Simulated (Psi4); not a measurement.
# AgH (SMILES [AgH]): a chain of runs

Wanted: a geometry optimisation (PBE/3-21G), then vibrational wavenumbers of AgH. 

The results are computed with Psi4 1.11.

**Experimental background.**

From Huber and Herzberg, Constants of Diatomic Molecules, for the gas: harmonic wavenumber 1759.9 cm⁻¹.

The runs below are set against these values where they give the same quantity.

## (1) The molecule

AgH has 2 atoms, charge 0, and is taken as a singlet. As SMILES, `[AgH]`. The bond length is the measured one. The run starts from this shape.

Bond lengths: Ag1–H2 1.618 Å.

## (2) A geometry optimisation at PBE/3-21G (run 1)

Contents of calc.py:

```python
import psi4

psi4.set_memory(1600000000)
psi4.set_num_threads(1)
psi4.set_output_file('run.log', False)

m = psi4.geometry("""
0 1
Ag     0.00000000     0.00000000     0.00000000
H      0.00000000     0.00000000     3.05776584
units bohr
symmetry c1
""")

psi4.set_options(dict(basis='3-21G', geom_maxiter=60, scf_type='pk'))

e_tot = psi4.optimize("pbe", molecule=m)
print(f'pbe energy: {e_tot:.10f} Eh')
print(m.to_string(dtype='xyz', units='Angstrom'))
```

Started as:

```bash
$ python calc.py
```

run.log:

```text
[...]
  Running in c1 symmetry.
[...]
  Nuclear repulsion =   15.370699543167111
[...]
  Multiplicity = 1
[...]
  Nalpha       = 24
  Nbeta        = 24
[...]
    Number of basis functions: 41
[...]
   @RKS iter   0: -5176.32862028619911   -5.17633e+03   3.92147e-04
[...]
   @RKS iter   5: -5176.32909758178721   -5.82077e-11   4.22139e-09 DIIS
[...]
    Orbital Energies [Eh]
    ---------------------
    Doubly Occupied:
       1A   -896.358558     2A   -129.595838     3A   -120.202489
       4A   -120.201609     5A   -120.201609     6A    -23.747976
       7A    -19.771533     8A    -19.771490     9A    -19.771490
      10A    -13.382431    11A    -13.381759    12A    -13.381759
      13A    -13.381315    14A    -13.381315    15A     -3.198442
      16A     -1.964289    17A     -1.953364    18A     -1.953364
      19A     -0.308579    20A     -0.256855    21A     -0.256855
      22A     -0.248615    23A     -0.248615    24A     -0.185144
[...]
  @RKS Final Energy: -5176.32909758178721
   => Energetics <=
    Nuclear Repulsion Energy =             14.8896635607137320
    One-Electron Energy =               -7187.0304331569741407
    Two-Electron Energy =                2141.4543534592567084
    DFT Exchange-Correlation Energy =    -145.6426814447828804
    Empirical Dispersion Energy =           0.0000000000000000
    VV10 Nonlocal Energy =                  0.0000000000000000
    Total Energy =                      -5176.3290975817872095
[...]
 Multipole Moments:
 ------------------------------------------------------------------------------------
     Multipole            Electronic (a.u.)      Nuclear  (a.u.)        Total (a.u.)
 ------------------------------------------------------------------------------------
 L = 1.  Multiply by 2.5417464519 to convert [e a0] to [Debye]
 Dipole X            :          0.0000000            0.0000000            0.0000000
 Dipole Y            :          0.0000000            0.0000000            0.0000000
 Dipole Z            :         -3.0682340            1.7415213           -1.3267127
 Magnitude           :                                                    1.3267127
[...]
  -Total Gradient:
     Atom            X                  Y                   Z
    ------   -----------------  -----------------  -----------------
       1       -0.000000000000     0.000000000000     0.000058588947
       2       -0.000000000000     0.000000000000     0.000027033400
[...]
    Final optimized geometry and variables:
    Molecular point group: c1
    Full point group: C_inf_v
    Geometry (in Bohr), charge = 0, multiplicity = 1:
    AG           0.000000000000     0.000000000000    -0.029479810237
    H            0.000000000000     0.000000000000     3.127072371641
```

Standard output:

```text
Optimizer: Optimization complete!
pbe energy: -5176.3290975818 Eh
2
0 1 AgH
Ag                    0.000000000000     0.000000000000    -0.015600043752
H                     0.000000000000     0.000000000000     1.654775435188
```

It took 9.6 s on 1 thread of Intel Xeon Platinum 8375C at 2.90GHz (Ice Lake), shared host; peak memory 0.26 GiB.

The path in brief:

| step | energy from the first frame kept (eV) | largest force (eV/Å) |
| --- | --- | --- |
| 0 | 0.0000 | 0.5681 |
| 1 | -0.0139 | 0.0645 |
| 2 | -0.0141 | 0.0093 |
| 3 | -0.0141 | 0.0030 |

After the run. Bond lengths: Ag1–H2 1.670 Å.

## (3) Vibrational wavenumbers at PBE/3-21G (run 2)

Contents of job.inp:

```
memory 1.6 GB

molecule m {
  Ag     0.00000000     0.00000000    -0.00092219
  H      0.00000000     0.00000000     3.15562909
  units au
  symmetry c1
}

set basis 3-21G
set t 600.0
set scf_type pk
set rotational_symmetry_number 1

e, wfn = frequencies('pbe', return_wfn=True)
```

Started as:

```bash
$ psi4 -n 1 job.inp job.out
```

job.out, shortened:

```text
[...]
  Running in c1 symmetry.
[...]
  Nuclear repulsion =   14.889667814932505
[...]
  Multiplicity = 1
[...]
  Nalpha       = 24
  Nbeta        = 24
[...]
    Number of basis functions: 41
[...]
   @RKS iter   1: -5174.55419986538254   -1.64698e+00   5.41226e-02 DIIS/ADIIS
[...]
   @RKS iter  11: -5176.32909647830638    4.54747e-12   2.32311e-09 DIIS
[...]
  @RKS Final Energy: -5176.32909647830638
   => Energetics <=
    Nuclear Repulsion Energy =             14.9133093750465573
    One-Electron Energy =               -7187.0709211374405641
    Two-Electron Energy =                2141.4713071669789315
    DFT Exchange-Correlation Energy =    -145.6427918828920269
    Empirical Dispersion Energy =           0.0000000000000000
    VV10 Nonlocal Energy =                  0.0000000000000000
    Total Energy =                      -5176.3290964783063828
[...]
 Multipole Moments:
 ------------------------------------------------------------------------------------
     Multipole            Electronic (a.u.)      Nuclear  (a.u.)        Total (a.u.)
 ------------------------------------------------------------------------------------
 L = 1.  Multiply by 2.5417464519 to convert [e a0] to [Debye]
 Dipole X            :          0.0000000            0.0000000            0.0000000
 Dipole Y            :          0.0000000            0.0000000            0.0000000
 Dipole Z            :         -3.0637032            1.7387600           -1.3249432
 Magnitude           :                                                    1.3249432
[...]
  -Total Gradient:
     Atom            X                  Y                   Z
    ------   -----------------  -----------------  -----------------
       1       -0.000000000002    -0.000000000001     0.000554290482
       2        0.000000000000     0.000000000000    -0.000468460919
[...]
  ==> Harmonic Vibrational Analysis <==
[...]
  Freq [cm^-1]                1613.8055
[...]
  IR activ [km/mol]            121.7711
[...]
  Total E_0, Enthalpy at 0 [K]                                                        -5176.32542106 [Eh]
[...]
  Total H, Enthalpy at  600.00 [K]                                                    -5176.31861410 [Eh]
[...]
  Total G, Gibbs energy at  600.00 [K]                                                -5176.37026949 [Eh]
[...]
```

Wall time 18 s (1 thread of Intel Xeon Platinum 8375C at 2.90GHz (Ice Lake), shared host); peak memory 0.24 GiB.

## (4) Results

| quantity | value |
| --- | --- |
| run 1, PBE/3-21G: total energy at the end | -5176.32910 Eh |
| run 1, PBE/3-21G: dipole moment | 3.37 D |
| run 1, PBE/3-21G: HOMO energy | -5.04 eV |
| run 1, PBE/3-21G: LUMO energy | -2.42 eV |
| run 1, PBE/3-21G: HOMO–LUMO gap | 2.62 eV |
| run 1, PBE/3-21G: bond length | 1.670 Å |
| run 2, PBE/3-21G: harmonic wavenumber | 1614 cm⁻¹ |
| run 2, PBE/3-21G: zero-point energy | 9.7 kJ/mol |
| run 2, PBE/3-21G: ideal-gas entropy at 600 K (symmetry number 1 as used) | 54.0 cal/(mol K) |

The optimisation (run 1, PBE/3-21G) took 4 steps and changed the energy by -0.014 eV. Relativity is left out (run 1, PBE/3-21G) although the molecule holds a heavy atom. The one mode (run 2, PBE/3-21G) is real, so the shape is a minimum at this level. Relativity is left out (run 2, PBE/3-21G) although the molecule holds a heavy atom. Experiment gives 1760 cm⁻¹ for the harmonic wavenumber (Huber and Herzberg, Constants of Diatomic Molecules), so the computed value is 146 cm⁻¹ (8 %) too low.
